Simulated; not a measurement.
Program: an electronic-structure code.

Input:

```yaml
crystal:
  lattice:
    - [5.6991, 0.0, 0.0]
    - [-2.84955, 4.935565, 0.0]
    - [0.0, 0.0, 15.197315]
  atoms:
    - { symbol: W, position: [0.0, 0.0, 0.0658011] }
    - { symbol: C, position: [0.33323492, 0.16677857, 0.1530608] }
    - { symbol: W, position: [0.00154997, -0.00154196, 0.25528179] }
    - { symbol: C, position: [0.33948217, 0.16053458, 0.33044311] }
    - { symbol: W, position: [0.0, 0.5, 0.0658011] }
    - { symbol: C, position: [0.33406266, 0.66594334, 0.15456619] }
    - { symbol: W, position: [0.00045355, 0.49955072, 0.25369422] }
    - { symbol: C, position: [0.33085377, 0.66915341, 0.33965552] }
    - { symbol: W, position: [0.5, 0.0, 0.0658011] }
    - { symbol: C, position: [0.8340688, 0.16594175, 0.15456541] }
    - { symbol: W, position: [0.50045554, -0.00045417, 0.25369049] }
    - { symbol: C, position: [0.83084726, 0.16913201, 0.33965571] }
    - { symbol: W, position: [0.5, 0.5, 0.0658011] }
    - { symbol: C, position: [0.83322635, 0.66677276, 0.15305959] }
    - { symbol: W, position: [0.50154618, 0.49845625, 0.25527875] }
    - { symbol: C, position: [0.8394635, 0.66053115, 0.33044464] }
    - { symbol: F, position: [0.83903299, 0.16092636, 0.4271096] }
    - { symbol: F, position: [0.33908251, -0.33911445, 0.42710806] }
basis:
  ecutwfc: 420.0
kpoints:
  mp_grid: { grid: [3, 3, 1] }
hamiltonian:
  xc: pbe
  dispersion: d3bj
  pseudopotentials: { kind: paw, paw: { folder: soft_1 } }
scf:
  occupations: { method: gaussian, width: 0.15 }
  lower_state_search: "off"
  max_iter: 92
neb:
  images: 3
  f_tol: 0.05
  max_iterations: 8
  order_check: false
  constraints: [{ sites: [0, 4, 8, 12] }]
  final_atoms:
    - { symbol: W, position: [0.0, 0.0, 0.0658011] }
    - { symbol: C, position: [0.33267706, 0.16518319, 0.15338198] }
    - { symbol: W, position: [-0.00120055, -0.00240111, 0.25615157] }
    - { symbol: C, position: [0.33491269, 0.17351393, 0.3309008] }
    - { symbol: W, position: [2.0e-08, 0.50000004, 0.0658011] }
    - { symbol: C, position: [0.33333928, 0.66667857, 0.15220576] }
    - { symbol: W, position: [-0.00057868, 0.49938217, 0.25408406] }
    - { symbol: C, position: [0.32828275, 0.65656551, 0.32846243] }
    - { symbol: W, position: [0.5, 0.0, 0.0658011] }
    - { symbol: C, position: [0.83250613, 0.16518319, 0.15338198] }
    - { symbol: W, position: [0.49804174, -0.00391652, 0.25287855] }
    - { symbol: C, position: [0.83860124, 0.17351393, 0.3309008] }
    - { symbol: W, position: [0.50000002, 0.50000004, 0.0658011] }
    - { symbol: C, position: [0.83350987, 0.66701973, 0.15498311] }
    - { symbol: W, position: [0.49996085, 0.49938217, 0.25408406] }
    - { symbol: C, position: [0.83232187, 0.66464374, 0.34048427] }
    - { symbol: F, position: [0.55031023, 0.10062046, 0.41764882] }
    - { symbol: F, position: [0.830173, -0.33965399, 0.42761354] }
  optimiser: quickmin
```

Run as:

```bash
$ dft run input.yaml --threads 2 --pin off --max-ram 5120MiB --backend cpu --events-out ev --progress --plain --runs-dir out
```

Task: Does this input run?

Result: The program refused the input.

```
Error: YAML parse error: error: line 62 column 14: unknown variant `quickmin`, expected one of quadratic_models, fire, lbfgs
  --> <input>:62:14
   |
60 |     - { symbol: F, position: [0.55031023, 0.10062046, 0.41764882] }
61 |     - { symbol: F, position: [0.830173, -0.33965399, 0.42761354] }
62 |   optimiser: quickmin
   |              ^ unknown variant `quickmin`, expected one of quadratic_models, fire, lbfgs
63 | checkpoint: { write: ck, compress: false, write_wavefunctions: false, write_ev…
```

Timing: the PBE-D3(BJ) path search behind this (18 atoms in its input) lasted 0.02 s of wall time on 2 threads of Arm Neoverse V1. The host was shared, so the time is rough. The program was a development build.
